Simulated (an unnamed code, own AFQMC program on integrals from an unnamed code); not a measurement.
# YSi (quartet): quantum Monte Carlo beside coupled cluster, def2-TZVP, part 2 of 2

unnamed code, Gaussian basis, and an in-house AFQMC program on its integrals; all values are calculated; def2-TZVP, frozen cores. The steps go on from the part before.

### 8 wB97M-V (unrestricted)

File in.yaml:

```yaml
crystal:
  periodic: [false, false, false]
  atoms:
    - {symbol: Y, position_ang: [0.000000, 0.000000, 0.000000]}
    - {symbol: Si, position_ang: [0.000000, 0.000000, 2.649000]}
basis:
  gaussian: {orbitals: def2-TZVP}
magnetization: {spin_polarized: true, initial_magnetization: 3}
hamiltonian: {xc: {name: wB97M-V}}
output: {orbitals: {seedname: orbitals}}
```

Launch:

```sh
dft run in.yaml --threads 1 --pin off --events-out ev --progress --plain --max-ram 8192MiB --backend cpu
```

The program printed:

```text
Functional definition: wB97M-V
  name "wB97M-V"
  cite "Mardirossian & Head-Gordon, J. Chem. Phys. 144, 214110 (2016) doi:10.1063/1.4952647"
  cite "Becke, J. Chem. Phys. 107, 8554 (1997) doi:10.1063/1.475007"
  cite "Vydrov & Van Voorhis, J. Chem. Phys. 133, 244103 (2010) doi:10.1063/1.3521275"
  # Of w^i u^j: cxij and so on, Table III.
  parameter omega = 0.3/bohr
  parameter cx = 0.15
  parameter cx01 = 1.007
  parameter cx10 = 0.259
  parameter css00 = 0.443
  parameter css04 = -1.437
  parameter css10 = -4.535
  parameter css20 = -3.390
  parameter css43 = 4.278
  parameter cos00 = 1.000
  parameter cos10 = 1.358
  parameter cos20 = 2.924
  parameter cos21 = -8.812
  parameter cos60 = -1.390
  parameter cos61 = 9.142
  parameter b = 6.0
  parameter c = 0.01
  gx(w, u) = 1 - cx + cx01*u + cx10*w
  gss(w, u) = css00 + css04*u^4 + css10*w + css20*w^2 + css43*w^4*u^3
  gos(w, u) = cos00 + cos10*w + (cos20 + cos21*u)*w^2 + (cos60 + cos61*u)*w^6
  exchange = spin_sum(e_x_unif_sr(omega)*gx(b97_w, b97_u_x)) + cx*exact_x_sr(omega) + exact_x_lr(omega)
  correlation = spin_sum(e_c_pw_mod_same_spin*gss(b97_w, b97_u_same))
      + integral(e_c_pw_mod_opposite_spin*gos(b97_w_opposite, b97_u_opposite)) + vv10(b, c)
601 factors; their error is unknown
148 factors; integrals over basis functions are off by at most 1.2e-4 eV
mean field evaluation 1: about -8912.1745 eV, gradient 1.2e1 eV
mean field evaluation 2: about -8912.4722 eV, gradient 1.4e1 eV
mean field evaluation 4: about -8913.9108 eV, gradient 5.2e-1 eV
mean field evaluation 8: about -8913.9372 eV, gradient 1.3e-1 eV
mean field evaluation 16: about -8913.9685 eV, gradient 6.6e-3 eV
mean field evaluation 32: about -8913.3212 eV, gradient 3.5e0 eV
mean field -8913.96846623 eV, -327.5822990292 hartree, gradient 2.0e-5 eV, S^2 3.811160; 3 other end points of the search recorded, 0 dependent functions left out
reference -8913.96850051 eV, -327.5823002887 hartree; 14, 11 occupied and 63, 66 virtual orbitals, 601 factors
Total energy: -8913.96850051 eV, -327.5823002887 hartree
```

Run time: 28 s. Hardware: 1 thread of AMD EPYC 7R13 (Zen 3), shared host; peak memory 1.7 GiB.

From the report: ⟨S²⟩ of the determinant 3.811 (pure quartet: 3.75).

### 9 B2PLYP (unrestricted)

Changes to in.yaml since step 8:

```diff
@@ -8,3 +8,3 @@
 magnetization: {spin_polarized: true, initial_magnetization: 3}
-hamiltonian: {xc: {name: wB97M-V}}
-output: {orbitals: {seedname: orbitals}}
+hamiltonian: {xc: {name: B2PLYP}}
+correlation: {electrons: outside_noble_gas}
```

Same command.

The program printed:

```text
Functional definition: B2PLYP
  name "B2PLYP"
  cite "Grimme, J. Chem. Phys. 124, 034108 (2006) doi:10.1063/1.2148954"
  cite "Becke, Phys. Rev. A 38, 3098 (1988) doi:10.1103/PhysRevA.38.3098"
  cite "Lee, Yang & Parr, Phys. Rev. B 37, 785 (1988) doi:10.1103/PhysRevB.37.785"
  parameter a = 0.53
  parameter c = 0.27
  exchange = (1 - a)*b88_x + a*exact_x
  correlation = (1 - c)*lyp_c + c*(mp2_os + mp2_ss)
579 factors; integrals over basis functions are off by at most 1.0e-3 eV
mean field evaluation 1: about -8906.0747 eV, gradient 1.4e1 eV
mean field evaluation 2: about -8906.1310 eV, gradient 1.4e1 eV
mean field evaluation 4: about -8908.2265 eV, gradient 1.8e0 eV
mean field evaluation 8: about -8908.3122 eV, gradient 3.6e-1 eV
mean field evaluation 16: about -8908.3347 eV, gradient 1.9e-2 eV
mean field evaluation 32: about -8908.3348 eV, gradient 1.4e-5 eV
mean field evaluation 64: about -8908.2256 eV, gradient 8.3e-1 eV
mean field evaluation 96: about -8907.3445 eV, gradient 1.7e0 eV
mean field -8908.33478762 eV, -327.3752651587 hartree, gradient 6.6e-6 eV, S^2 3.899103; 8 other end points of the search recorded, 0 dependent functions left out
9 core orbitals not correlated: weight in the atoms' cores, before any rotation towards them, 0.998 or more for the frozen orbitals, at most 0.001 for the correlated occupied ones
reference -8908.33489614 eV, -327.3752691470 hartree; 5, 2 occupied and 63, 66 virtual orbitals, 579 factors
second order -4.18154789 eV of doubles, -0.00000000 eV of singles
Total energy: -8909.46391407 eV, -327.4167597907 hartree
```

Wall time 15 s (1 thread of AMD EPYC 7R13 (Zen 3), shared host); peak memory 1.7 GiB.

From the report: ⟨S²⟩ of the determinant 3.899 (pure quartet: 3.75).

### 10 Phaseless AFQMC, CISD trial on UHF

It reads the integrals that the CCSD(T) run on this determinant wrote.

Launch:

```sh
afqmc ham --method phaseless --trial cisd --walkers 3700 --populations 20 --least-time 60 --time-step 0.005 --steps-per-block 50 --equilibration-blocks 40 --max-blocks 4000 --target-error 0.00016 --factor-cut 1e-05 --start spin_pure --seed 2142 --release-times 0.24,0.51,0.99,1.62,2.4 --release-step 0.03 --release-every 3 --taylor-order 6
```

The program printed:

```text
orbitals 68  electrons 5 2  factors 516 of 579
reference energy -326.73356347 Eh
CCSD correlation -0.13068668 Eh in 18 cycles, weight of the determinant in the CISD state 0.7693
energy of the start -326.849821 Eh
 block  time / (1/Eh)  mean weight  energy / Eh
     1     0.250  0.9999  -326.853705
     2     0.500  1.0002  -326.857242
     3     0.750  1.0002  -326.860279
     4     1.000  0.9999  -326.862311
     5     1.250  0.9999  -326.864507
     6     1.500  0.9999  -326.866341
     7     1.750  1.0000  -326.867563
     8     2.000  1.0000  -326.868899
     9     2.250  1.0001  -326.870173
    10     2.500  1.0001  -326.871139
    11     2.750  1.0000  -326.871508
    13     3.250  1.0001  -326.873013
    15     3.750  0.9998  -326.873111
    17     4.250  0.9999  -326.873560
    19     4.750  1.0000  -326.874579
    21     5.250  1.0001  -326.874253
    23     5.750  1.0000  -326.873446
    25     6.250  1.0000  -326.873730
    27     6.750  1.0002  -326.874237
    29     7.250  1.0000  -326.873714
    31     7.750  0.9999  -326.873492
    33     8.250  0.9997  -326.874111
    35     8.750  0.9999  -326.873881
    37     9.250  0.9998  -326.874100
    39     9.750  1.0001  -326.873859
    41    10.250  0.9996  -326.874048
    43    10.750  1.0001  -326.874004
    45    11.250  0.9999  -326.874546
    47    11.750  1.0001  -326.873884
    49    12.250  1.0000  -326.873794
    51    12.750  1.0001  -326.873542
    53    13.250  1.0002  -326.873534
    55    13.750  1.0000  -326.873904
    57    14.250  1.0001  -326.874388
    59    14.750  0.9999  -326.874973
    61    15.250  1.0000  -326.873993
    63    15.750  1.0003  -326.874153
    65    16.250  1.0001  -326.873361
    67    16.750  1.0000  -326.872773
    69    17.250  0.9997  -326.872813
    71    17.750  0.9999  -326.873150
    73    18.250  0.9999  -326.873145
    75    18.750  1.0002  -326.873633
    77    19.250  1.0001  -326.873010
    79    19.750  1.0001  -326.873611
    81    20.250  0.9998  -326.874299
    83    20.750  1.0001  -326.873552
    85    21.250  1.0002  -326.874100
    87    21.750  1.0000  -326.873363
    89    22.250  1.0002  -326.873523
    91    22.750  1.0002  -326.874227
    93    23.250  0.9997  -326.872774
    95    23.750  1.0000  -326.874642
    97    24.250  0.9999  -326.873818
    99    24.750  1.0001  -326.873756
error from the spread of 20 populations
released: time / (1/Eh)  energy / Eh  error  mean overlap
  0.24  -326.874019  0.000187  1.0009
  0.51  -326.874306  0.000145  1.0017
  0.99  -326.874618  0.000160  1.0024
  1.62  -326.875148  0.000178  1.0007
  2.40  -326.875313  0.000200  0.9974
energy -326.873701 +/- 0.000160 Eh
```

Hardware: 1 × NVIDIA H100 80GB HBM3 with 2 threads of AMD EPYC 7R13 (Zen 3), shared host.

Energy -8894.6865 ± 0.0043 eV. Caveats: constraint bias not in the error.

### 11 Phaseless AFQMC, single-determinant trial on UHF

It reads the integrals that the CCSD(T) run on this determinant wrote.

Launch:

```sh
afqmc ham --method phaseless --trial hf --walkers 3700 --populations 20 --least-time 40 --time-step 0.005 --steps-per-block 20 --equilibration-blocks 160 --max-blocks 4000 --target-error 0.0008 --factor-cut 1e-05 --start spin_pure --seed 739 --taylor-order 6
```

The program printed:

```text
orbitals 68  electrons 5 2  factors 516 of 579
reference energy -326.73356347 Eh
CCSD correlation -0.13068668 Eh in 18 cycles, weight of the determinant in the CISD state 0.7693
energy of the start -326.736246 Eh
 block  time / (1/Eh)  mean weight  energy / Eh
     1     0.100  1.0003  -326.751553
     2     0.200  1.0005  -326.764240
     3     0.300  1.0006  -326.775019
     4     0.400  1.0004  -326.784258
     5     0.500  1.0005  -326.792637
     6     0.600  1.0004  -326.799830
     7     0.700  1.0004  -326.806552
     8     0.800  1.0003  -326.812438
     9     0.900  1.0005  -326.818570
    10     1.000  1.0002  -326.823466
    15     1.500  1.0002  -326.839853
    22     2.200  1.0000  -326.852006
    29     2.900  1.0000  -326.859709
    36     3.600  0.9999  -326.860474
    43     4.300  0.9999  -326.865772
    50     5.000  0.9999  -326.869380
    57     5.700  0.9999  -326.868399
    64     6.400  0.9999  -326.870997
    71     7.100  0.9998  -326.871392
    78     7.800  1.0000  -326.873968
    85     8.500  1.0001  -326.876025
    92     9.200  1.0000  -326.873807
    99     9.900  1.0000  -326.874145
   106    10.600  0.9999  -326.872573
   113    11.300  0.9999  -326.874403
   120    12.000  0.9999  -326.871649
   127    12.700  1.0001  -326.872945
   134    13.400  1.0001  -326.873755
   141    14.100  1.0003  -326.873513
   148    14.800  1.0001  -326.872284
   155    15.500  1.0001  -326.873569
   162    16.200  1.0001  -326.875440
   169    16.900  1.0003  -326.867608
   176    17.600  0.9999  -326.866821
   183    18.300  0.9999  -326.868751
   190    19.000  0.9998  -326.870637
   197    19.700  1.0000  -326.868916
   204    20.400  1.0001  -326.872975
   211    21.100  1.0003  -326.873514
   218    21.800  0.9997  -326.873181
   225    22.500  1.0003  -326.872487
   232    23.200  0.9995  -326.873561
   239    23.900  0.9998  -326.874228
   246    24.600  0.9997  -326.873094
   253    25.300  0.9998  -326.871011
   260    26.000  0.9994  -326.868905
   267    26.700  0.9999  -326.868043
   274    27.400  1.0001  -326.868123
error from the spread of 20 populations
energy -326.870595 +/- 0.000781 Eh
```

Hardware: 1 × NVIDIA H100 80GB HBM3 with 2 threads of AMD EPYC 7R13 (Zen 3), shared host.

Energy -8894.6020 ± 0.0212 eV. Caveats: constraint bias not in the error.

### 12 Free-projection AFQMC, CISD trial on UHF

It reads the integrals that the CCSD(T) run on this determinant wrote.

Launch:

```sh
afqmc ham --method free --trial cisd --walkers 3700 --time-step 0.03 --max-blocks 4000 --target-error 0.00032 --factor-cut 1e-05 --seed 1859 --times 0,0.3,0.6,1.2,1.8,2.4,3.6,4.8,6 --taylor-order 8
```

The program printed:

```text
orbitals 68  electrons 5 2  factors 516 of 579
reference energy -326.73356347 Eh
CCSD correlation -0.13068668 Eh in 18 cycles, weight of the determinant in the CISD state 0.7693
repeat  energy at the last time / Eh  error
    10  -326.874886  0.000280
    20  -326.874928  0.000149
    30  -326.875078  0.000146
time / (1/Eh)  energy / Eh  error  mean overlap
  0.00  -326.864258  0.000026  1.3001
  0.30  -326.867878  0.000042  1.3004
  0.60  -326.870007  0.000049  1.3001
  1.20  -326.872269  0.000054  1.3001
  1.80  -326.873323  0.000060  1.3057
  2.40  -326.874001  0.000057  1.3096
  3.60  -326.874713  0.000092  1.3172
  4.80  -326.875034  0.000120  1.3318
  6.00  -326.875096  0.000143  1.3543
energy -326.875096 +/- 0.000143 Eh
```

Hardware: 1 × NVIDIA H100 80GB HBM3 with 2 threads of AMD EPYC 7R13 (Zen 3), shared host.

Energy -8894.7245 ± 0.0039 eV. The run doesn't count as converged. Caveats: remainder of the start not in the error; start not forgotten; start is not spin pure.

### 13 AFQMC on the ladder

On the UHF determinant, counted from CCSDT(Q) (a yardstick, not exact):

| level | energy (eV) | from CCSDT(Q) (kcal/mol) | statistical error (kcal/mol) |
| --- | --- | --- | --- |
| HF | -8890.8732 | +89.36 |  |
| MP2 | -8893.6153 | +26.12 |  |
| CCSD | -8894.4294 | +7.35 |  |
| CCSD(T) | -8894.6597 | +2.04 |  |
| CCSDT(Q) | -8894.7481 | 0.00 |  |
| Phaseless AFQMC, CISD trial, step 0.005, 3700 walkers | -8894.6865 | +1.42 | 0.10 |
| Phaseless AFQMC, single-determinant trial, step 0.005, 3700 walkers | -8894.6020 | +3.37 | 0.49 |

The functionals' totals stand on their own zeros and serve differences with other points: PBE -8912.973 eV; r2SCAN -8916.226 eV; PBE0 -8913.117 eV; B3LYP -8917.595 eV; wB97M-V -8913.969 eV; B2PLYP -8909.464 eV.

### 14 Outcome

What follows sums up all 2 parts.

| quantity | value |
| --- | --- |
| CCSD(T) on UHF from CCSDT(Q) | +2.04 kcal/mol |
| Phaseless AFQMC, CISD trial on UHF from CCSDT(Q) | +1.42 ± 0.10 kcal/mol |
| Phaseless AFQMC, single-determinant trial on UHF from CCSDT(Q) | +3.37 ± 0.49 kcal/mol |

In words: On UHF the phaseless walk with the CISD trial lies +1.42 kcal/mol from CCSDT(Q), 14 times its error bar. A single-determinant trial moves the result by +1.95 kcal/mol. Error bars are statistical and leave out the constraint, the time step and what remains of the start. Y carries a core potential, and spin-orbit coupling is left out.
